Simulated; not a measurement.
# La2Rh2I (P6_3/mmc): melt, quench and glass, part 4 of 4

What does a liquid and a glass of the formula of La2Rh2I (P6_3/mmc) look like? Random packing, a short run at 1600 K, a quench and a relaxation.

DFT PBEsol, scalar-relativistic, plane waves, PAW.

### 16 The glass on a finer mesh

File input.yaml:

```yaml
crystal:
  lattice:
    - [8.8521437662, 0.0, 0.0]
    - [0.0, 8.8521437662, 0.0]
    - [0.0, 0.0, 8.8521437662]
  atoms:
    - { symbol: I, position: [0.8304163345, 0.4955934502, 0.9476870265] }
    - { symbol: I, position: [0.3611652365, 0.5011459906, 0.0489772769] }
    - { symbol: I, position: [0.0844000287, 0.3631740838, 0.6367022987] }
    - { symbol: I, position: [0.4992115799, 0.7021351605, 0.6792816308] }
    - { symbol: I, position: [0.6758559986, 0.4269463313, 0.3957964833] }
    - { symbol: La, position: [0.0809241066, 0.2003684123, -0.0127015526] }
    - { symbol: La, position: [0.6412914792, 0.203508959, 0.0485990707] }
    - { symbol: La, position: [0.458594654, 0.3432683417, 0.7065392975] }
    - { symbol: La, position: [0.4282593837, 0.7537251833, 0.3296825544] }
    - { symbol: La, position: [0.3612224281, -0.105077291, 0.9547312199] }
    - { symbol: La, position: [0.1128869539, 0.7435360861, 0.6789791175] }
    - { symbol: La, position: [0.7513388796, 0.8467931907, 0.9382952176] }
    - { symbol: La, position: [0.9845628554, 0.7256230916, 0.2563250158] }
    - { symbol: La, position: [0.3053764791, 0.24834721, 0.354234749] }
    - { symbol: La, position: [0.7735078415, 0.0686369125, 0.4938377485] }
    - { symbol: Rh, position: [0.190952728, 0.0502312755, 0.7304233099] }
    - { symbol: Rh, position: [0.5565846373, -0.0152807758, 0.2317103684] }
    - { symbol: Rh, position: [0.7378377393, 0.3386461147, 0.6903732998] }
    - { symbol: Rh, position: [0.2298992341, 0.9889419542, 0.2074564962] }
    - { symbol: Rh, position: [0.3862327203, 0.0305157512, 0.5027361768] }
    - { symbol: Rh, position: [0.8573851686, 0.0953362203, 0.8192669963] }
    - { symbol: Rh, position: [0.0506663622, 0.8918817326, 0.9666276085] }
    - { symbol: Rh, position: [0.8666639853, 0.9786481581, 0.211844737] }
    - { symbol: Rh, position: [0.0957601268, 0.9266056012, 0.461325304] }
    - { symbol: Rh, position: [0.5421310131, 0.0674413616, 0.7583390635] }
basis:
  ecutwfc: 420
kpoints:
  mp_grid: { grid: [2, 2, 2] }
hamiltonian:
  xc: pbesol
scf:
  occupations: { method: gaussian, width: 0.05 }
  n_extra_bands: 175
output:
  forces: true
  stress: true
  eigenvalues: true
  populations: true
  dos: { projected: true, de: 0.05 }
  bader: true
  write_density: true
  write_potential: true
  elf: true
  volumetric_format: npy
```

Launch:

```console
$ dft run input.yaml --threads 8 --pin off --max-ram 14336MiB --backend cpu --events-out ev --progress --plain --runs-dir out
```

Standard output:

```text
Warning: RAYON_NUM_THREADS=8 ignored (pool sized by the plan → 8); use --threads N
La: projections on atomic orbitals take those of the free atom [Kr 4d10] 4f0 5s2 5p6 5d1 6s2, of charge +0.00 (hamiltonian.pseudopotentials.projection_atoms); the dataset's partial waves leave at most 1.9e-5 of an orbital's norm unspanned inside its sphere
scf.n_extra_bands = 175 over 183 filled bands (N_el = 365.0): the run solves 358 bands
Engine: dft, aarch64-unknown-linux-gnu
Pseudopotentials: kind: paw
Pseudopotential: I, paw, valence charge 17, recommended cutoff 420 eV (normal), I.paw
Pseudopotential: La, paw, valence charge 11, recommended cutoff 420 eV (normal), La.paw
Pseudopotential: Rh, paw, valence charge 17, recommended cutoff 420 eV (normal), Rh.paw
Functional definition: PBEsol
  exchange = pbesol_x
  correlation = pbesol_c
Crystal: 25 atoms, lattice volume = 693.658 Å³
Basis set: ecut = 420 eV, 13517 PW (Γ), exchange–correlation on 120×120×120 points (8 copies of the dense FFT grid, shifted against one another)
Bands: 358, of which v1, the nominal top of the filled ones, is band 183 counted from 1 (182 counted from 0)
Symmetry: 1 space group operations
Space group: P1 (ITA 1), of the structure as read, at distance tolerance 8.9e-5 Å
k-points: 8
Non-local potential: I, projectors of the file, l = 0: 2, l = 1: 2, l = 2: 2, l = 3: 2
Non-local potential: La, projectors of the file, l = 0: 3, l = 1: 2, l = 2: 2, l = 3: 3
Non-local potential: Rh, projectors of the file, l = 0: 3, l = 1: 2, l = 2: 2, l = 3: 1
PAW form: soft (Blöchl's): semilocal exchange-correlation on the pseudo side does not see the compensation charge
PAW frozen core: I, regenerated for the run's functional, and the local potential with it (the file was generated under x = pbe(κ = 0.804, μ = 0.2195149727645171), c = pbe(β = 0.06672455060314922))
PAW frozen core: La, regenerated for the run's functional, and the local potential with it (the file was generated under x = pbe(κ = 0.804, μ = 0.2195149727645171), c = pbe(β = 0.06672455060314922))
PAW frozen core: Rh, regenerated for the run's functional, and the local potential with it (the file was generated under x = pbe(κ = 0.804, μ = 0.2195149727645171), c = pbe(β = 0.06672455060314922))
PAW one-centre angular grid: I, 590 points (default); XC on 64 Gauss nodes
PAW one-centre angular grid: La, 590 points (default); XC on 64 Gauss nodes
PAW one-centre angular grid: Rh, 590 points (default); XC on 64 Gauss nodes
Initial density: superposition of atomic densities (neutral atoms: chi_scale 0, normalization atom), corrected by the library's trained network
Initial wavefunctions: pseudopotential atomic-orbital guess
Functional: x = pbesol(κ = 0.804, μ = 0.12345679012345678), c = pbesol(β = 0.046)
SCF iter   1: F=—  HF=-162177.114957 eV  |F-HF|=—  |Δ(HF+E_count)|=         —  Δρ=9.08e-3  dr2=9.22e-1  ethr=1.77e-3  ⟨swp⟩=5.0  Hψ=10409  notcnv=0  defer=858
preconditioner: auto → LDOS  [metal: Δε(μ)=0.038 eV  Ē_g=11.433 eV  σ=0.050 eV  W_gap=0.41  n_scr=170 (ndim 8)  ℏωp=20.7 eV  f_vac=0.047  D(μ)=15.01/eV (n_scr^D=80)  β→1.0]
SCF iter   2: F=—  HF=-162177.185388 eV  |F-HF|=—  |Δ(HF+E_count)|=   7.04e-2  Δρ=1.17e-2  dr2=1.52e0  ethr=2.53e-4  ⟨swp⟩=2.0  Hψ=4445  notcnv=0  defer=1339
SCF iter   3: F=—  HF=-162177.000231 eV  |F-HF|=—  |Δ(HF+E_count)|=   1.85e-1  Δρ=1.33e-3  dr2=1.55e-2  ethr=2.53e-4  ⟨swp⟩=2.0  Hψ=2084  notcnv=0  defer=1339
SCF iter   4: F=—  HF=-162176.999730 eV  |F-HF|=—  |Δ(HF+E_count)|=   5.01e-4  Δρ=8.33e-4  dr2=1.06e-2  ethr=4.25e-6  ⟨swp⟩=2.0  Hψ=2988  notcnv=0  defer=1339
SCF iter   5: F=—  HF=-162176.998867 eV  |F-HF|=—  |Δ(HF+E_count)|=   8.63e-4  Δρ=2.61e-4  dr2=8.76e-4  ethr=2.89e-6  ⟨swp⟩=2.0  Hψ=2013  notcnv=0  defer=1339
SCF iter   6: F=—  HF=-162176.998824 eV  |F-HF|=—  |Δ(HF+E_count)|=   4.31e-5  Δρ=1.47e-4  dr2=2.97e-4  ethr=2.40e-7  ⟨swp⟩=2.0  Hψ=2240  notcnv=0  defer=1339
SCF iter   7: F=—  HF=-162176.998803 eV  |F-HF|=—  |Δ(HF+E_count)|=   2.11e-5  Δρ=4.97e-5  dr2=2.63e-5  ethr=8.15e-8  ⟨swp⟩=2.0  Hψ=2366  notcnv=0  defer=1339
SCF iter   8: F=—  HF=-162176.998244 eV  |F-HF|=—  |Δ(HF+E_count)|=   5.59e-4  Δρ=1.93e-5  dr2=5.14e-6  ethr=7.21e-9  ⟨swp⟩=2.9  Hψ=4200  notcnv=0  defer=1339
SCF iter   9: F=—  HF=-162176.998244 eV  |F-HF|=—  |Δ(HF+E_count)|=   3.21e-8  Δρ=9.79e-6  dr2=1.05e-6  ethr=1.41e-9  ⟨swp⟩=2.0  Hψ=2021  notcnv=0  defer=1339
SCF iter  10: F=—  HF=-162176.998244 eV  |F-HF|=—  |Δ(HF+E_count)|=   2.56e-8  Δρ=5.80e-6  dr2=3.87e-7  ethr=2.87e-10  ⟨swp⟩=2.0  Hψ=2892  notcnv=0  defer=1339
SCF iter  11: F=-162176.998244 eV  HF=-162176.998244 eV  |F-HF|=4.61e-8  |Δ(HF+E_count)|=   4.95e-9  Δρ=2.30e-6  dr2=7.26e-8  ethr=2.74e-11  ⟨swp⟩=17.6  Hψ=25548  notcnv=0
SCF 1 converged in 11 iterations: F = -162176.998244 eV  dr2 = 7.26e-8
SCF converged after 11 iterations
Free energy (F): -162176.998244 eV
Harris-Foulkes:  -162176.998244 eV  (|F-HF|=4.61e-8)
Internal energy: -162176.978892 eV  (E = F + TS)
E sigma→0 (E₀):  -162176.988568 eV
Entropy (-TS):   -0.019352 eV (-0.774 meV/atom)
Fermi energy:    12.576947 eV
--- Per-component energies (eV) ---
  E_band       = -4219.716036
  E_kinetic    = 8665.768265
  E_local      = -47546.076620  (includes V_loc(G=0)·N_el)
  E_nonlocal   = 4145.450188
  E_hartree    = 20458.420167
  E_xc         = -4232.855557
  E_vxc        = -4904.639900  (∫ρ·V_xc dr)
  E_paw        = -112241.553032  (= ΣΔE_a)
  E_vpaw       = -5497.084223  (= ΣTr[D̂ρ^β])
  E_aug_tail   = 0.008507  (compensation charges beyond the density's cutoff)
  E_ewald      = -31432.658612
  E_core_change = 6.517802  (= ΣΔE_core)
  E_smearing   = -0.019352  (= −TS)
  E_closure    = -0.000000  (closes the sum)
  Σ components = -162176.998244   (vs F -162176.998244, Δ=0.00e0)
--- Forces (eV/Å), atoms counted from 1 ---
  atom   1  I      0.19535889     0.12414543     0.02976670
  atom   2  I     -0.05672211    -0.14787768    -0.05743886
  atom   3  I      0.07103586     0.18892122    -0.45089739
  atom   4  I      0.20625567    -0.09004178    -0.17817798
  atom   5  I      0.05312988     0.21180621    -0.10023954
  atom   6  La     0.01075823     0.15646251     0.09109211
  atom   7  La     0.08149580     0.49487509     0.29329537
  atom   8  La    -0.08457028    -0.24129362     0.04549796
  atom   9  La    -0.01756060    -0.11150882     0.37216758
  atom  10  La     0.13435266    -0.01960900    -0.27865805
  atom  11  La    -0.21636541     0.35436379     0.01404090
  atom  12  La    -0.34826970    -0.34308277    -0.24854636
  atom  13  La     0.09671523    -0.44221389     0.02993122
  atom  14  La    -0.19124527    -0.06939072    -0.17848340
  atom  15  La    -0.03635674    -0.08527415     0.21834024
  atom  16  Rh     0.01864511     0.10985493     0.38958771
  atom  17  Rh    -0.05660138    -0.01394232    -0.11199475
  atom  18  Rh    -0.23608376    -0.03153091     0.08049703
  atom  19  Rh    -0.01681033     0.15627940     0.24567003
  atom  20  Rh     0.20494950     0.11767406    -0.03878166
  atom  21  Rh     0.03920783    -0.51965513    -0.38900681
  atom  22  Rh    -0.10458460    -0.06465362     0.09175838
  atom  23  Rh     0.07273962     0.34215912    -0.01208363
  atom  24  Rh     0.02589567    -0.07112473     0.03656973
  atom  25  Rh     0.15464036    -0.00510954     0.10617682
  max |Σ_I F_I| component: 2.33e-4 eV/Å
--- Stress (GPa, compression-positive) ---
       -0.920875      -0.511658       0.257979
       -0.511657       2.058217      -0.046145
        0.257979      -0.046145       1.606425
  P = ⅓ Tr σ = 0.9146 GPa (9.146 kbar)
--- Band table (eV; the first three rows and the last of 8) ---
  k-point 0: bands = ["-65.5413", "-65.4497", "-65.4050", "-65.3933", "-65.3768", "-65.3527", "-65.3281", "-65.2967", "-65.1075", "-65.0295", "-34.1880", "-34.1831", "-34.1709", "-34.1507", "-34.1502", "-33.9798", "-33.9725", "-33.9669", "-33.9662", "-33.9597", "-33.9542", "-33.9391", "-33.9385", "-33.9378", "-33.9345", "-33.8959", "-33.8865", "-33.8676", "-33.8440", "-33.8399", "-33.8206", "-33.8100", "-33.8063", "-33.7944", "-33.7872", "-33.7826", "-33.5999", "-33.5710", "-33.5406", "-33.4886", "-33.4531", "-33.4471", "-33.4192", "-33.4132", "-33.3934", "-33.3819", "-33.3646", "-33.3541", "-33.3447", "-33.3392", "-33.3152", "-33.2988", "-33.2573", "-33.2490", "-33.2335", "-33.2228", "-33.2046", "-33.1805", "-33.1652", "-33.1436", "-33.0978", "-33.0263", "-33.0199", "-32.9871", "-32.8866", "-20.2292", "-20.0657", "-20.0265", "-19.9991", "-19.9636", "-19.8744", "-19.8012", "-19.7952", "-19.5994", "-19.3170", "-4.4464", "-4.4262", "-4.3223", "-4.2909", "-4.1730", "-4.1581", "-4.0849", "-4.0816", "-4.0721", "-4.0374", "-4.0004", "-3.9676", "-3.9607", "-3.9144", "-3.8503", "-3.8387", "-3.8161", "-3.7971", "-3.7666", "-3.7324", "-3.7160", "-3.6839", "-3.6204", "-3.5940", "-3.4743", "-3.4673", "-3.3527", "-3.2803", "-3.2307", "-3.0159", "-1.8075", "-1.5892", "-1.4771", "-1.4326", "-1.3120", "6.8209", "7.0811", "7.2288", "7.3191", "7.4707", "7.5709", "7.6274", "7.6967", "7.8068", "7.8999", "8.0813", "8.1453", "8.2454", "8.4706", "8.5269", "8.5675", "8.6088", "8.6371", "8.6832", "8.7789", "8.9242", "8.9841", "9.0676", "9.1680", "9.2157", "9.3527", "9.4379", "9.4905", "9.5168", "9.5896", "9.6339", "9.6869", "9.7331", "9.8154", "9.8441", "9.9034", "9.9803", "10.0089", "10.0546", "10.1184", "10.1611", "10.2621", "10.2954", "10.3609", "10.4248", "10.4507", "10.5389", "10.5684", "10.6316", "10.6641", "10.7065", "10.7474", "10.7731", "10.8764", "10.9011", "10.9441", "11.0322", "11.1031", "11.1804", "11.2105", "11.3448", "11.4048", "11.4860", "11.5151", "11.6394", "11.6436", "11.7012", "11.8787", "11.9509", "12.0220", "12.1316", "12.2432", "12.4904", "12.8224", "12.8939", "13.0395", "13.1746", "13.2409", "13.3550", "13.4151", "13.4567", "13.6420", "13.7757", "13.8323", "13.9189", "13.9797", "13.9912", "14.0666", "14.1094", "14.1792", "14.2244", "14.2656", "14.3225", "14.3729", "14.4287", "14.4455", "14.4688", "14.4850", "14.5583", "14.5659", "14.5949", "14.6193", "14.6303", "14.6586", "14.6697", "14.6922", "14.7017", "14.7273", "14.7363", "14.7564", "14.7669", "14.7767", "14.7833", "14.8069", "14.8189", "14.8216", "14.8501", "14.8561", "14.8677", "14.8783", "14.8947", "14.9028", "14.9154", "14.9254", "14.9367", "14.9492", "14.9599", "14.9773", "14.9919", "14.9973", "15.0200", "15.0352", "15.0381", "15.0440", "15.0579", "15.0737", "15.0820", "15.0908", "15.1145", "15.1298", "15.1364", "15.1500", "15.1643", "15.2024", "15.2131", "15.2258", "15.2321", "15.2476", "15.2842", "15.3064", "15.3224", "15.3412", "15.3582", "15.3767", "15.4162", "15.4425", "15.4558", "15.4742", "15.4959", "15.5312", "15.5688", "15.6408", "15.6706", "15.6752", "15.7138", "15.7397", "15.7812", "15.8105", "15.8517", "15.8821", "15.9154", "15.9683", "16.0391", "16.0853", "16.1763", "16.2282", "16.3109", "16.3777", "16.4594", "16.4972", "16.5192", "16.6037", "16.7442", "16.8824", "16.8994", "16.9540", "16.9910", "17.1594", "17.2046", "17.3196", "17.3874", "17.4076", "17.5486", "17.6202", "17.6889", "17.8726", "17.9869", "18.1417", "18.2714", "18.3515", "18.4498", "18.5911", "18.7149", "18.8768", "18.9601", "19.0866", "19.2511", "19.3016", "19.5078", "19.6933", "19.7396", "19.9176", "19.9933", "20.0616", "20.1511", "20.3460", "20.4129", "20.5102", "20.6706", "20.6996", "21.0696", "21.2224", "21.2392", "21.2921", "21.4989", "21.6665", "21.7157", "21.9094", "22.0365", "22.1441", "22.2698", "22.3275", "22.4277", "22.6577", "22.7313", "22.8067", "22.8938", "23.0402", "23.2533", "23.2605", "23.3182", "23.4487", "23.5172", "23.6157", "23.6838", "23.7518", "23.8504", "23.8993"]
[... 3 lines left out ...]
--- Löwdin populations: 25 sites ---
  site symbol       q [e]
     0      I     16.9322
     1      I     17.0362
     2      I     16.9411
     3      I     16.8558
     4      I     17.0228
     5     La     11.0014
     6     La     10.9419
     7     La     10.9705
     8     La     10.9231
     9     La     11.1665
    10     La     10.8650
    11     La     11.0783
    12     La     10.8938
    13     La     10.9731
    14     La     10.8325
    15     Rh     16.9784
    16     Rh     16.9043
    17     Rh     17.0130
    18     Rh     16.9060
    19     Rh     16.9459
    20     Rh     16.9433
    21     Rh     16.9099
    22     Rh     16.9421
    23     Rh     16.9584
    24     Rh     16.9595
  spilling = 0.003028 (of n_electrons = 365.000000)
--- Bader charges: 25 sites ---
  site symbol  charge [e]  shift [e]
     0      I     -0.6674     0.0000
     1      I     -0.8168     0.0000
     2      I     -0.6827     0.0000
     3      I     -0.6953     0.0000
     4      I     -0.6732     0.0001
     5     La      1.1780     0.0001
     6     La      1.2484     0.0001
     7     La      1.2171     0.0006
     8     La      1.2190     0.0003
     9     La      1.1050     0.0001
    10     La      1.2211     0.0003
    11     La      1.1435     0.0001
    12     La      1.1437     0.0003
    13     La      1.1266     0.0007
    14     La      1.4107     0.0000
    15     Rh     -0.6940     0.0000
    16     Rh     -1.1032     0.0004
    17     Rh     -0.4808     0.0007
    18     Rh     -0.9490     0.0001
    19     Rh     -0.6901     0.0008
    20     Rh     -0.8064     0.0001
    21     Rh     -0.9410     0.0000
    22     Rh     -0.9841     0.0003
    23     Rh     -0.9239     0.0003
    24     Rh     -0.9053     0.0001
  estimated error of the sums over rays = 7.8e-4 e
```

Wall time 68 s (8 threads of Arm Neoverse V1, shared host); peak memory 7.1 GiB.

This gives: volume 27.746 Å³/atom, pressure 0.91 GPa, metallic.

The density of states, summed over windows 1 eV wide (Fermi level at zero):

| from | to | total | La 4f | Rh 4d | La 5d | I 5p |
| --- | --- | --- | --- | --- | --- | --- |
| -7 | -6 | 0.00 | 0.00 | 0.00 | 0.00 | 0.00 |
| -6 | -5 | 11.00 | 0.05 | 0.66 | 1.24 | 7.72 |
| -5 | -4 | 19.12 | 0.15 | 3.82 | 2.41 | 11.02 |
| -4 | -3 | 28.42 | 0.50 | 18.58 | 3.80 | 3.55 |
| -3 | -2 | 35.33 | 0.79 | 25.88 | 4.89 | 1.17 |
| -2 | -1 | 31.99 | 0.91 | 23.10 | 4.09 | 0.98 |
| -1 | 0 | 18.39 | 0.57 | 9.78 | 4.19 | 0.71 |
| 0 | 1 | 17.46 | 1.49 | 3.09 | 9.13 | 0.39 |
| 1 | 2 | 35.49 | 14.04 | 2.80 | 13.67 | 0.52 |
| 2 | 3 | 120.39 | 98.94 | 3.95 | 12.20 | 0.81 |
| 3 | 4 | 42.95 | 18.88 | 3.23 | 15.30 | 0.89 |
| 4 | 5 | 23.91 | 1.94 | 1.91 | 13.05 | 0.78 |
| 5 | 6 | 16.60 | 0.53 | 0.73 | 5.68 | 0.48 |

Density in a lattice plane of the grid's cell (edges 8.85 and 8.85 Å, at 0.096 of the third edge), which holds I and La and Rh.

Values in e/Å³, 12 rows by 12 columns:
```
 0.47  0.42  1.48  1.38  0.21  0.03  0.02  0.02  0.05  0.20  2.14  4.20
 0.31  0.34  0.28  0.18  0.11  0.07  0.03  0.03  0.11  0.26  0.32  0.34
 0.84  1.15  0.23  0.24  0.63  0.50  0.14  0.11  0.95  1.55  0.72  0.24
 0.47  0.54  0.18  0.60 10.79  5.18  0.38  0.20  1.54  1.47  1.26  0.25
 0.31  0.13  0.10  0.49  5.23  2.49  0.31  0.10  0.56  1.13  0.67  0.56
 2.66  0.14  0.05  0.14  0.37  0.29  0.09  0.04  0.08  0.21  1.40  9.76
 2.37  0.14  0.04  0.04  0.05  0.04  0.03  0.03  0.07  0.18  1.22  8.73
 0.27  0.10  0.05  0.03  0.02  0.02  0.02  0.06  0.25  0.37  0.30  0.44
 0.28  0.14  0.07  0.04  0.02  0.02  0.02  0.08  0.53  0.75  0.24  0.24
 0.29  0.17  0.11  0.08  0.04  0.02  0.02  0.04  0.18  0.27  0.17  0.23
 0.25  0.27  0.99  0.89  0.14  0.03  0.02  0.02  0.05  0.13  0.33  0.46
 0.57  0.72  1.57  1.60  0.39  0.04  0.02  0.02  0.04  0.19  3.01  5.95
```
Columns run along the first of these edges and rows up along the second, over one cell in 12 and 12 even steps from the bottom left corner. Atoms in the plane (fractional): I at (0.36, 0.64), La at (0.20, 0.99), La at (0.74, 0.68), Rh at (0.93, 0.46).

ELF in the same plane.

Values, 12 rows by 12 columns:
```
0.26 0.30 0.76 0.83 0.39 0.03 0.03 0.03 0.17 0.30 0.48 0.60
0.23 0.23 0.22 0.14 0.20 0.30 0.08 0.04 0.19 0.28 0.25 0.26
0.30 0.35 0.20 0.47 0.69 0.71 0.54 0.14 0.83 0.75 0.59 0.23
0.24 0.28 0.16 0.62 0.23 0.41 0.71 0.21 0.81 0.05 0.76 0.21
0.22 0.19 0.16 0.67 0.41 0.52 0.70 0.11 0.71 0.73 0.39 0.26
0.56 0.19 0.09 0.54 0.75 0.71 0.43 0.09 0.13 0.28 0.41 0.75
0.54 0.22 0.07 0.05 0.16 0.18 0.10 0.12 0.13 0.29 0.40 0.73
0.21 0.24 0.11 0.04 0.04 0.06 0.11 0.15 0.40 0.37 0.26 0.23
0.20 0.24 0.26 0.12 0.10 0.09 0.08 0.20 0.72 0.72 0.17 0.27
0.20 0.22 0.12 0.13 0.11 0.07 0.04 0.06 0.29 0.31 0.17 0.25
0.28 0.20 0.77 0.81 0.30 0.04 0.04 0.03 0.08 0.26 0.27 0.23
0.30 0.59 0.30 0.48 0.63 0.03 0.03 0.03 0.18 0.27 0.54 0.68
```
Columns run along the first of these edges and rows up along the second, over one cell in 12 and 12 even steps from the bottom left corner. Atoms in the plane (fractional): I at (0.36, 0.64), La at (0.20, 0.99), La at (0.74, 0.68), Rh at (0.93, 0.46).

Both are smooth fields of the valence electrons: close to the nuclei they are not physical.

The highest ELF values outside the cores: 0.79 beside I, off the lines to its neighbours, 1.3 Å from I; 0.72 on the I–La line, 1.2 Å from I; 0.54 between the atoms, 2.0 Å from Rh.

### 17 Summary of results

What follows sums up all 4 parts.

```
                                quantity                                     value
                          liquid: length                         240 steps of 3 fs
liquid: temperature, first and last step                           1536 and 2082 K
        liquid: temperature, second half           mean 1578 K, from 954 to 2237 K
   liquid: potential energy, second half  +152 meV/atom from this run's first step
                          quench: length                         233 steps of 3 fs
quench: temperature, first and last step                            1536 and 426 K
        quench: temperature, second half            mean 698 K, from 374 to 1260 K
   quench: potential energy, second half  -137 meV/atom from this run's first step
                      glass over crystal                             +277 meV/atom
            volume of glass over crystal                                     1.013
      gap on the mesh, glass and crystal                none (metal), none (metal)
```

In words: Liquid: Against a set 1600 K the second half averages 1578 K with a spread of 240 K (in equilibrium 25 atoms would scatter by about 261 K, over a far longer run). Over the second half I atoms stand 0.6 Å (root mean square) from where they began, and the farthest move is 1.2 Å. No element travels much more than 1 Å, so the liquid hasn't yet diffused. Quench: Under a schedule from 1600 to 300 K over 699 fs, the atoms average 439 K over the last tenth of the run. Such a rate, of order 10^15 K/s, is far beyond any furnace or quench, and the atoms lag the set-point. Over the second half Rh atoms stand 0.6 Å (root mean square) from where they began, and the farthest move is 1.0 Å. The glass lies 277 meV/atom above the crystal at +1.3 % in volume. It was relaxed at the zone centre and read on a 2×2×2 mesh, where it is no exact minimum (largest force component 0.52 eV/Å), and it is one small sample. The runs last under a picosecond at the zone centre alone, so the structures keep a memory of the random packing. Spin–orbit coupling is left out.
